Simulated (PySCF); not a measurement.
**borazine (B₃N₃H₆): geometry, NMR shifts, spin-spin couplings and electronic excitations**

Wanted: the NMR shifts, spin-spin couplings and electronic excitations of borazine (B₃N₃H₆) (`B1NBNBN1`), by calculation.

The runs use PySCF 2.14.0, with density-fitted response routines of our own; the level of theory stands in each step. All values are computed, except where a source is named. Atoms count from 0, in the outputs and in this text.

**What was measured.**

NIST CCCBDB Release 22 (SRD 101), experimental polarizabilities reports, for the gas: polarisability 8 Å³.

The results are compared with them further down.

### 1 The starting structure

12 atoms, charge 0, multiplicity 1; geometry from: GFN2-xTB.

Bonds of the start (Å): B0–N1 1.42, N1–B2 1.42, B2–N3 1.42, N3–B4 1.42, B4–N5 1.42, N5–B0 1.42, B0–H6 1.17, N1–H7 1.01, B2–H8 1.17, N3–H9 1.01, B4–H10 1.18, N5–H11 1.01.

### 2 Geometry optimisation at PBE0-D3(BJ)/def2-SVP

What the job is given:

```
{"job": {"xc": "PBE0", "basis": "def2-SVP", "d3": "d3bj", "grid": 1, "kind": "geom"}, "charge": 0, "multiplicity": 1}
B      0.985160    -1.045510    -0.090080
N      1.343120     0.285020     0.239920
B      0.402140     1.341180     0.320670
N     -0.954910     1.012870     0.079280
B     -1.387610    -0.297150    -0.243650
N     -0.388390    -1.298520    -0.328970
H      1.790890    -1.897040    -0.164650
H      2.313470     0.491420     0.420450
H      0.731680     2.439180     0.577030
H     -1.644210     1.746220     0.139910
H     -2.521410    -0.542150    -0.432650
H     -0.667540    -2.236900    -0.569310
```

Launch:

```bash
OMP_NUM_THREADS=1 python probes_run.py task.json out
```

One launch serves the whole session: the jobs run in the order shown.

Output:

```text
step   0  E = -242.20141927  max force = 0.016336
step   1  E = -242.20348058  max force = 0.004605
step   2  E = -242.20319415  max force = 0.006149
step   3  E = -242.20361805  max force = 0.001331
step   4  E = -242.20364161  max force = 0.000060
step   5  E = -242.20364169  max force = 0.000148
optimisation converged
```

It took 21 s on 1 thread of Intel Xeon Platinum 8488C, shared host; peak memory 0.47 GiB.

Relaxation path: (the energy doesn't fall at every step)

| step | energy from step 0 (eV) | largest force component (eV/Å) |
| --- | --- | --- |
| 0 | 0.0000 | 0.8400 |
| 1 | -0.0561 | 0.2368 |
| 2 | -0.0483 | 0.3162 |
| 3 | -0.0598 | 0.0684 |
| 4 | -0.0605 | 0.0031 |
| 5 | -0.0605 | 0.0076 |

Close pairs (by a distance rule), those that changed most:

| bond | before (Å) | after (Å) | change (Å) |
| --- | --- | --- | --- |
| B0–H6 | 1.175 | 1.210 | +0.035 |
| B2–H8 | 1.175 | 1.210 | +0.035 |
| B4–H10 | 1.175 | 1.210 | +0.034 |
| N1–B2 | 1.417 | 1.427 | +0.010 |
| B0–N1 | 1.417 | 1.427 | +0.010 |
| B2–N3 | 1.417 | 1.427 | +0.010 |
| B0–N5 | 1.417 | 1.427 | +0.010 |
| N3–B4 | 1.417 | 1.427 | +0.010 |

The end geometry stands in the next job.

| at the end point | value |
| --- | --- |
| point group (found at 0.08 Å tolerance) | D3h |
| rotational constants (GHz, main isotopes) | 5.289, 5.283, 2.643 |
| dipole moment (D) | 0.01 |

### 3 Nuclear shieldings: PBE0/pcSseg-1

What the job is given:

```
{"job": {"kind": "nmr", "xc": "PBE0", "basis": "pcSseg-1"}, "charge": 0, "multiplicity": 1}
B      0.990425    -1.049961    -0.086470
N      1.356251     0.290142     0.239186
B      0.402332     1.347690     0.325790
N     -0.964379     1.022195     0.076439
B     -1.392537    -0.298780    -0.250981
N     -0.391683    -1.312889    -0.323979
H      1.819098    -1.928196    -0.159137
H      2.330640     0.499581     0.410243
H      0.739346     2.476750     0.599246
H     -1.656639     1.757137     0.132890
H     -2.557616    -0.549061    -0.458721
H     -0.672848    -2.255988    -0.556557
```

With the program's defaults for keys left out, this is: GIAO PBE0/pcSseg-1 NMR shielding, non-relativistic, gas phase.

Output:

```text
coarse grid: 10168 points
cycle   1  E = -242.2571627012  dE =  7.441e-01  |g| = 5.158e-01  |ddm| = 2.957e+00
cycle   2  E = -242.2195669263  dE =  3.760e-02  |g| = 6.824e-01  |ddm| = 7.990e-01
cycle   3  E = -242.3190647828  dE = -9.950e-02  |g| = 4.221e-02  |ddm| = 4.606e-01
cycle   4  E = -242.3194406656  dE = -3.759e-04  |g| = 1.618e-02  |ddm| = 3.979e-02
cycle   5  E = -242.3195051270  dE = -6.446e-05  |g| = 1.739e-03  |ddm| = 1.390e-02
cycle   6  E = -242.3195058924  dE = -7.654e-07  |g| = 1.145e-04  |ddm| = 1.831e-03
final grid: 98832 points
cycle   7  E = -242.3419463698  dE = -2.440e-05  |g| = 9.631e-03  |ddm| = 2.074e-02
cycle   8  E = -242.3419292006  dE =  1.717e-05  |g| = 1.343e-02  |ddm| = 1.411e-02
cycle   9  E = -242.3419662719  dE = -3.707e-05  |g| = 3.641e-04  |ddm| = 7.760e-03
cycle  10  E = -242.3419663116  dE = -3.968e-08  |g| = 1.235e-04  |ddm| = 4.809e-04
cycle  11  E = -242.3419663151  dE = -3.498e-09  |g| = 2.246e-05  |ddm| = 9.950e-05
cycle  12  E = -242.3419663152  dE = -8.748e-11  |g| = 1.187e-05  |ddm| = 2.044e-05
converged SCF energy = -242.3419663152

GIAO shielding tensors (ppm)
atom      isotropic    diamagn.    paramagn.     s11        s22        s33       span
  0 B       73.184     196.541    -123.358     44.768     59.466    115.318     70.549
  1 N      119.824     323.714    -203.890    -25.941    151.576    233.838    259.779
  2 B       73.173     196.520    -123.347     44.761     59.439    115.320     70.559
  3 N      119.845     323.712    -203.867    -25.900    151.596    233.840    259.740
  4 B       73.195     196.543    -123.348     44.782     59.478    115.324     70.542
  5 N      119.880     323.700    -203.820    -25.789    151.615    233.813    259.602
  6 H       26.495      29.140      -2.645     23.846     26.970     28.669      4.823
  7 H       25.603      30.644      -5.041     21.565     25.401     29.844      8.279
  8 H       26.497      29.142      -2.645     23.844     26.975     28.672      4.828
  9 H       25.604      30.644      -5.039     21.565     25.402     29.847      8.282
 10 H       26.496      29.140      -2.644     23.846     26.970     28.670      4.824
 11 H       25.610      30.640      -5.031     21.560     25.410     29.859      8.299
```

Wall time 9.4 s (1 thread of Intel Xeon Platinum 8488C, shared host); peak memory 0.63 GiB.

Shifts follow as δ = σ(reference) − σ, with reference shieldings (ppm) from runs at the same level and on the same kind of geometry: 1H TMS 31.27, 15N NH3 265.7, 11B BF3·OEt2 100.7. The references are single molecules in the gas phase, so shifts against H2O, NH3, PH3, H3PO4 or CFCl3 are not on the usual liquid scales and can be off by tens of ppm. Atoms listed in one row are averaged.

```csv
atoms,environment,σ (ppm),δ (ppm)
"H7, H9, H11","hydrogen on a nitrogen bonded to 2 B, in a 6-membered ring",25.61,5.66
"H6, H8, H10","hydrogen on a boron bonded to 2 N, in a 6-membered ring",26.50,4.77
"B0, B2, B4","boron bonded to 2 N, H, in a 6-membered ring",73.2,27.5
"N1, N3, N5","nitrogen bonded to 2 B, H, in a 6-membered ring",119.8,145.8
```

The run also stored atomic charges by several schemes (e):

```csv
atoms,Mulliken,IAO,Hirshfeld,ESP fit
"B0, B2, B4",0.32,0.18,0.16,0.45
"N1, N3, N5",-0.54,-0.45,-0.22,-0.62
```

Mayer bond orders: B0–N1 1.17, N1–B2 1.17, B2–N3 1.17, N3–B4 1.17, B4–N5 1.17, N5–B0 1.17.

Ring of atoms B0, N1, B2, N3, B4, N5: NICS(0) -2.9, NICS(1) -3.5, NICS(1)zz -6.2 ppm (means of both faces).

### 4 J couplings: B3LYP/pcJ-1

Settings changed since step 3:

```diff
@@ -1,2 +1,2 @@
-{"job": {"kind": "nmr", "xc": "PBE0", "basis": "pcSseg-1"}, "charge": 0, "multiplicity": 1}
+{"job": {"kind": "j", "xc": "B3LYP", "basis": "pcJ-1"}, "charge": 0, "multiplicity": 1}
 B      0.990425    -1.049961    -0.086470
```

Method: B3LYP/pcJ-1 indirect spin-spin coupling, non-relativistic, gas phase.

Output:

```text
coarse grid: 10168 points
cycle   1  E = -242.5799801594  dE =  6.770e-01  |g| = 6.105e-01  |ddm| = 2.809e+00
cycle   2  E = -242.4934622232  dE =  8.652e-02  |g| = 8.922e-01  |ddm| = 9.570e-01
cycle   3  E = -242.6616791926  dE = -1.682e-01  |g| = 5.125e-02  |ddm| = 5.870e-01
cycle   4  E = -242.6622094851  dE = -5.303e-04  |g| = 2.093e-02  |ddm| = 4.985e-02
cycle   5  E = -242.6623191012  dE = -1.096e-04  |g| = 2.615e-03  |ddm| = 1.839e-02
cycle   6  E = -242.6623206709  dE = -1.570e-06  |g| = 2.212e-04  |ddm| = 2.285e-03
final grid: 98832 points
cycle   7  E = -242.6959453602  dE = -7.751e-05  |g| = 9.629e-03  |ddm| = 1.978e-02
cycle   8  E = -242.6959217402  dE =  2.362e-05  |g| = 1.457e-02  |ddm| = 1.238e-02
cycle   9  E = -242.6959633335  dE = -4.159e-05  |g| = 2.249e-04  |ddm| = 7.646e-03
cycle  10  E = -242.6959633395  dE = -5.950e-09  |g| = 1.064e-04  |ddm| = 2.193e-04
cycle  11  E = -242.6959633419  dE = -2.395e-09  |g| = 2.885e-05  |ddm| = 9.393e-05
cycle  12  E = -242.6959633420  dE = -1.364e-10  |g| = 1.616e-05  |ddm| = 2.498e-05
converged SCF energy = -242.6959633420

Indirect spin-spin couplings (Hz)
  i      j    bonds     total        FC       PSO       DSO        SD
  0 B    1 N    1    -25.729   -27.979     2.553    -0.104    -0.199
  0 B    2 B    2     -1.159    -1.137     0.106    -0.075    -0.054
  0 B    3 N    3     -2.643    -2.357    -0.098     0.003    -0.191
  0 B    4 B    2     -1.146    -1.125     0.107    -0.075    -0.053
  0 B    5 N    1    -25.761   -28.010     2.553    -0.104    -0.199
  0 B    6 H    1    147.593   147.407    -1.112     0.979     0.319
  0 B    7 H    2     -0.622     0.414    -0.266    -0.701    -0.069
  0 B    8 H    3      4.032     4.068     0.501    -0.529    -0.008
  0 B    9 H    4     -0.326    -0.230     0.619    -0.681    -0.034
  0 B   10 H    3      4.034     4.069     0.501    -0.529    -0.008
  0 B   11 H    2     -0.647     0.389    -0.267    -0.700    -0.069
  1 N    2 B    1    -25.769   -28.019     2.553    -0.104    -0.199
  1 N    3 N    2      1.082     1.271    -0.159     0.002    -0.032
  1 N    4 B    3     -2.640    -2.354    -0.098     0.003    -0.191
  1 N    5 N    2      1.088     1.277    -0.159     0.002    -0.032
  1 N    6 H    2     -4.572    -4.900     0.277     0.069    -0.018
  1 N    7 H    1    -82.682   -79.252    -2.755    -0.316    -0.359
  1 N    8 H    2     -4.572    -4.900     0.277     0.069    -0.018
  1 N    9 H    3     -4.042    -4.165    -0.112     0.231     0.004
  1 N   10 H    4      0.266     0.228    -0.104     0.131     0.011
  1 N   11 H    3     -4.052    -4.175    -0.112     0.231     0.005
  2 B    3 N    1    -25.766   -28.016     2.553    -0.104    -0.199
  2 B    4 B    2     -1.158    -1.135     0.106    -0.075    -0.053
  2 B    5 N    3     -2.649    -2.363    -0.098     0.003    -0.191
  2 B    6 H    3      4.026     4.062     0.501    -0.529    -0.008
  2 B    7 H    2     -0.590     0.446    -0.265    -0.702    -0.069
  2 B    8 H    1    147.421   147.235    -1.112     0.979     0.319
  2 B    9 H    2     -0.600     0.436    -0.266    -0.701    -0.069
  2 B   10 H    3      4.028     4.064     0.501    -0.529    -0.008
  2 B   11 H    4     -0.323    -0.227     0.619    -0.682    -0.034
  3 N    4 B    1    -25.739   -27.989     2.553    -0.104    -0.199
  3 N    5 N    2      1.089     1.278    -0.159     0.002    -0.032
  3 N    6 H    4      0.267     0.229    -0.104     0.131     0.011
  3 N    7 H    3     -4.042    -4.165    -0.112     0.231     0.004
  3 N    8 H    2     -4.575    -4.903     0.277     0.069    -0.018
  3 N    9 H    1    -82.668   -79.237    -2.756    -0.316    -0.359
  3 N   10 H    2     -4.573    -4.901     0.276     0.069    -0.018
  3 N   11 H    3     -4.053    -4.176    -0.112     0.231     0.005
  4 B    5 N    1    -25.769   -28.018     2.552    -0.104    -0.199
  4 B    6 H    3      4.033     4.068     0.501    -0.529    -0.008
  4 B    7 H    4     -0.326    -0.230     0.619    -0.681    -0.034
  4 B    8 H    3      4.032     4.068     0.501    -0.529    -0.008
  4 B    9 H    2     -0.621     0.414    -0.265    -0.702    -0.069
  4 B   10 H    1    147.573   147.388    -1.112     0.979     0.319
  4 B   11 H    2     -0.643     0.393    -0.266    -0.700    -0.069
  5 N    6 H    2     -4.579    -4.907     0.276     0.069    -0.018
  5 N    7 H    3     -4.049    -4.172    -0.112     0.231     0.004
  5 N    8 H    4      0.266     0.228    -0.104     0.131     0.011
  5 N    9 H    3     -4.052    -4.175    -0.112     0.231     0.004
  5 N   10 H    2     -4.578    -4.906     0.276     0.069    -0.018
  5 N   11 H    1    -82.562   -79.130    -2.758    -0.316    -0.358
  6 H    7 H    3      5.243     5.489     0.157    -0.402         -
  6 H    8 H    4      0.591     0.667     1.246    -1.323         -
  6 H   10 H    4      0.585     0.661     1.246    -1.322         -
  6 H   11 H    3      5.257     5.502     0.154    -0.399         -
  7 H    8 H    3      5.252     5.498     0.156    -0.401         -
  7 H    9 H    4      1.997     2.170     2.168    -2.341         -
  7 H   11 H    4      2.008     2.181     2.169    -2.342         -
  8 H    9 H    3      5.254     5.499     0.155    -0.400         -
  8 H   10 H    4      0.590     0.667     1.246    -1.323         -
  9 H   10 H    3      5.246     5.491     0.157    -0.403         -
  9 H   11 H    4      2.009     2.182     2.169    -2.343         -
 10 H   11 H    3      5.258     5.503     0.154    -0.400         -
```

Wall time 30 s (1 thread of Intel Xeon Platinum 8488C, shared host); peak memory 0.89 GiB.

A choice of the couplings up to four bonds, sorted by the number of bonds, with means over like pairs; isotopes 11B, 1H, 15N:

```csv
pair,bonds,J (Hz),Fermi contact (Hz),dihedral (°)
B0–H6,1,147.5,147.3,–
N1–H7,1,-82.6,-79.2,–
B0–N1,1,-25.8,-28.0,–
N1–H6,2,-4.6,-4.9,–
B0–B2,2,-1.2,-1.1,–
N1–N3,2,1.1,1.3,–
H6–H7,3,5.3,5.5,0
N1–H9,3,-4.0,-4.2,180
B0–H8,3,4.0,4.1,-180
B0–N3,3,-2.6,-2.4,–
H7–H9,4,2.0,2.2,–
```

The spin-dipole term was solved for some atoms only; pairs without it lack that part.

Quadrupole couplings from the field gradients of the same density:

```
atom  isotope  eQq/h (MHz)     η
  B0      11B        3.337  0.14
  B4      11B        3.337  0.14
  B2      11B        3.337  0.14
  N3      14N        1.834  0.34
  N1      14N        1.833  0.34
  N5      14N        1.832  0.34
```

Shifts (PBE0/pcSseg-1, unscaled) and these couplings together give the proton spectrum at 600 MHz below. Couplings to quadrupolar nuclei are left out.

1H NMR δ 5.66 (br s, 3H), 4.77 (br, 3H).

### 5 Excited states and response: wB97X-D/def2-SVPD

Settings changed since step 4:

```diff
@@ -1,2 +1,2 @@
-{"job": {"kind": "j", "xc": "B3LYP", "basis": "pcJ-1"}, "charge": 0, "multiplicity": 1}
+{"job": {"kind": "uv", "xc": "wB97X-D", "basis": "def2-SVPD", "ip": true}, "charge": 0, "multiplicity": 1}
 B      0.990425    -1.049961    -0.086470
```

Level: TDDFT wB97X-D/def2-SVPD, vertical, gas phase, core orbitals frozen in the response.

Output:

```text
coarse grid: 10168 points
cycle   1  E = -242.3396030163  dE =  9.348e-01  |g| = 5.214e-01  |ddm| = 6.876e+00
cycle   2  E = -242.3588759171  dE = -1.927e-02  |g| = 4.942e-01  |ddm| = 2.106e+00
cycle   3  E = -242.4088701203  dE = -4.999e-02  |g| = 3.209e-02  |ddm| = 9.344e-01
cycle   4  E = -242.4093410521  dE = -4.709e-04  |g| = 6.328e-03  |ddm| = 1.970e-01
cycle   5  E = -242.4093525104  dE = -1.146e-05  |g| = 1.900e-03  |ddm| = 4.893e-02
cycle   6  E = -242.4093537723  dE = -1.262e-06  |g| = 3.503e-04  |ddm| = 6.039e-03
final grid: 98832 points
cycle   7  E = -242.4328357293  dE = -4.851e-05  |g| = 1.106e-02  |ddm| = 2.504e-01
cycle   8  E = -242.4328364725  dE = -7.432e-07  |g| = 1.104e-02  |ddm| = 5.150e-02
cycle   9  E = -242.4328606806  dE = -2.421e-05  |g| = 3.808e-04  |ddm| = 1.562e-02
cycle  10  E = -242.4328607294  dE = -4.881e-08  |g| = 1.642e-04  |ddm| = 3.797e-03
cycle  11  E = -242.4328607387  dE = -9.344e-09  |g| = 2.037e-05  |ddm| = 1.038e-03
cycle  12  E = -242.4328607391  dE = -3.237e-10  |g| = 7.246e-06  |ddm| = 1.750e-04
converged SCF energy = -242.4328607391

Static polarisability (au): isotropic 60.883, principal 43.210 69.710 69.729

Singlet excitations
state   eV       nm        f      main configurations
  1   6.9798    177.6   0.00000   H->L+1 0.46, H-1->L+2 0.46
  2   7.8210    158.5   0.00000   H->L 0.81
  3   7.8222    158.5   0.00000   H-1->L 0.81
  4   7.8664    157.6   0.00002   H->L+2 0.46, H-1->L+1 0.45
  5   8.0010    155.0   0.04485   H-2->L+2 0.47, H-3->L+1 0.47
  6   8.0552    153.9   0.42013   H-1->L+1 0.47, H->L+2 0.46
  7   8.0561    153.9   0.42065   H-1->L+2 0.47, H->L+1 0.46
  8   8.3338    148.8   0.00004   H-2->L+1 0.45, H-3->L+2 0.44
  9   8.3343    148.8   0.00005   H-3->L+1 0.45, H-2->L+2 0.45
 10   8.4267    147.1   0.11841   H->L+4 0.35, H-1->L+3 0.35, H->L+5 0.09

Triplet excitations (Tamm-Dancoff, eV): 6.6856 6.7295 6.7297 6.7628
Vertical ionisation energy (delta-SCF) = 10.3214 eV
```

Run time: 65 s. Hardware: 1 thread of Intel Xeon Platinum 8488C, shared host; peak memory 0.85 GiB.

Frontier orbitals and where they lie:

```
orbital      eV                       atoms
 HOMO−3  -11.11  B4 19 %, B0 19 %, H10 16 %
 HOMO−2  -11.11   B2 24 %, H8 22 %, N1 10 %
 HOMO−1  -10.08    N1 40 %, N3 29 %, B4 8 %
   HOMO  -10.08    N5 45 %, N3 18 %, N1 8 %
   LUMO    1.89   B0 24 %, B4 24 %, B2 24 %
 LUMO+1    2.12   B0 30 %, B4 23 %, N5 14 %
 LUMO+2    2.12   B2 35 %, B4 13 %, N3 13 %
```

With each of the 10 states as a Gaussian band of 0.4 eV half-width at 1/e, the curve within the window shown has maxima at 153 nm (ε 38,000) L/(mol cm). Beyond the last state computed it falls off for lack of states. The curve at chosen wavelengths:

(nm, ε (L/mol/cm)): (142, 4841), (144, 9256), (146, 15700), (148, 23612), (150, 31357), (152, 36667), (154, 37770), (157, 31376), (159, 23983), (161, 16452), (163, 10199), (165, 5754), (167, 2974), (169, 1418), (171, 627), (173, 259), (175, 100), (177, 36), (179, 13), (182, 2), (184, 1), (186, 0), (188, 0), (190, 0), (192, 0), (194, 0)

Further results of this job:

```csv
property,computed,measured
dipole moment (D),0.01,–
polarisability (Å³),9.02,8.00
HOMO–LUMO gap (eV),11.97,–
−ε(HOMO) (eV),10.08,–
```

Measured: gas; NIST CCCBDB Release 22 (SRD 101), experimental polarizabilities.

### 6 NMR shieldings: mPW1PW91/pcSseg-2

Settings changed since step 5:

```diff
@@ -1,2 +1,2 @@
-{"job": {"kind": "uv", "xc": "wB97X-D", "basis": "def2-SVPD", "ip": true}, "charge": 0, "multiplicity": 1}
+{"job": {"kind": "nmr", "xc": "mPW1PW91", "basis": "pcSseg-2", "pop": false}, "charge": 0, "multiplicity": 1}
 B      0.990425    -1.049961    -0.086470
```

Level: GIAO mPW1PW91/pcSseg-2 NMR shielding, non-relativistic, gas phase.

Output:

```text
coarse grid: 10168 points
cycle   1  E = -242.6122370345  dE =  7.343e-01  |g| = 5.643e-01  |ddm| = 2.324e+00
cycle   2  E = -242.5581245048  dE =  5.411e-02  |g| = 7.648e-01  |ddm| = 7.276e-01
cycle   3  E = -242.6841686659  dE = -1.260e-01  |g| = 4.259e-02  |ddm| = 4.021e-01
cycle   4  E = -242.6845333645  dE = -3.647e-04  |g| = 1.629e-02  |ddm| = 3.466e-02
cycle   5  E = -242.6845983853  dE = -6.502e-05  |g| = 3.126e-03  |ddm| = 1.587e-02
cycle   6  E = -242.6846005352  dE = -2.150e-06  |g| = 1.960e-04  |ddm| = 2.173e-03
final grid: 98832 points
cycle   7  E = -242.6954642924  dE = -9.224e-05  |g| = 7.229e-03  |ddm| = 4.609e-02
cycle   8  E = -242.6954544254  dE =  9.867e-06  |g| = 1.013e-02  |ddm| = 8.136e-03
cycle   9  E = -242.6954754244  dE = -2.100e-05  |g| = 2.532e-04  |ddm| = 4.589e-03
cycle  10  E = -242.6954754403  dE = -1.592e-08  |g| = 1.050e-04  |ddm| = 3.843e-04
cycle  11  E = -242.6954754428  dE = -2.505e-09  |g| = 4.130e-05  |ddm| = 1.128e-04
cycle  12  E = -242.6954754432  dE = -3.561e-10  |g| = 1.274e-05  |ddm| = 2.704e-05
converged SCF energy = -242.6954754432

GIAO shielding tensors (ppm)
atom      isotropic    diamagn.    paramagn.     s11        s22        s33       span
  0 B       70.519     196.607    -126.088     42.095     56.037    113.425     71.330
  1 N      119.271     322.081    -202.809    -27.537    150.008    235.343    262.880
  2 B       70.508     196.582    -126.074     42.088     56.008    113.429     71.340
  3 N      119.293     322.081    -202.789    -27.497    150.028    235.346    262.843
  4 B       70.530     196.609    -126.079     42.108     56.050    113.431     71.323
  5 N      119.324     322.073    -202.749    -27.391    150.045    235.317    262.709
  6 H       26.501      28.981      -2.480     23.972     27.341     28.189      4.217
  7 H       25.726      31.351      -5.626     21.820     25.718     29.640      7.820
  8 H       26.502      28.984      -2.482     23.969     27.346     28.191      4.222
  9 H       25.727      31.351      -5.624     21.819     25.719     29.643      7.824
 10 H       26.501      28.980      -2.479     23.972     27.342     28.190      4.218
 11 H       25.732      31.348      -5.616     21.815     25.727     29.655      7.840
```

Wall time 33 s (1 thread of Intel Xeon Platinum 8488C, shared host); peak memory 1.1 GiB.

This run: δ B0 28.6, N1 141.2, H7 5.56, H6 4.79 ppm (means over like atoms).

### 7 Comparing the runs: NMR shifts

Shifts (ppm), means over like atoms, with basis size and wall time:

| run | H7 | H6 | B0 | N1 | functions | time |
| --- | --- | --- | --- | --- | --- | --- |
| PBE0/pcSseg-1 | 5.66 | 4.77 | 27.5 | 145.8 | 132 | 9.4 s |
| mPW1PW91/pcSseg-2 | 5.56 | 4.79 | 28.6 | 141.2 | 300 | 33 s |

### 8 Outcome

| quantity | value |
| --- | --- |
| point group | D3h |
| rotational constants (main isotopes) | 5.29, 5.28, 2.64 GHz |
| 1H shifts against TMS (PBE0/pcSseg-1, means over atoms taken as alike) | 5.66, 4.77 ppm |
| 11B shifts against BF3·OEt2 (PBE0/pcSseg-1, means over atoms taken as alike) | 27.5 ppm |
| 15N shifts against NH3 (PBE0/pcSseg-1, means over atoms taken as alike) | 145.8 ppm |
| largest coupling of the table (B3LYP/pcJ-1) | 1J(B,H) B0–H6, 147.5 Hz |
| lowest singlet (wB97X-D/def2-SVPD) | 6.98 eV (178 nm), f = 0.000 |
| brightest single state of those computed | state 7, 8.06 eV, f = 0.421 |
| lowest triplet | 6.69 eV |
| vertical ionisation energy (ΔSCF) | 10.32 eV |
| range of the shift of N1 | 141.2 to 145.8 ppm |

Relaxing lowered the energy by 0.060 eV in 5 steps; the close pair that moved most is B0–H6, from 1.175 to 1.210 Å. At PBE0/pcSseg-1: Shielding is most anisotropic at N1, N3, N5 (span 260 ppm, paramagnetic term -204 ppm). Of the pairs tabulated at B3LYP/pcJ-1, B0–H6 (mean over like pairs) couples most strongly (147.5 Hz; Fermi contact 147.3 Hz). Couplings across rotatable bonds belong to this one conformer; where others are populated, the observed values are averages. The lowest singlet, at 6.98 eV, is HOMO→LUMO+1 0.46, HOMO−1→LUMO+2 0.46 and is dark; of the 10 states computed, the strongest absorption comes from states 6 to 7 together at 8.06 eV. The lowest triplet lies 0.29 eV below the lowest singlet (triplets in Tamm-Dancoff, singlets in full TDDFT). The orbital energy would give 10.08 eV for ionisation, ΔSCF gives 10.32 eV. The polarisability is 13 % above the measured 8.00 Å³. In ppm, N1 (with its like atoms) moves most: its shift spreads over 4.6 ppm, from 141.2 (mPW1PW91/pcSseg-2) to 145.8 (PBE0/pcSseg-1). Most of that comes from the computed reference, not from the atom's own shielding.
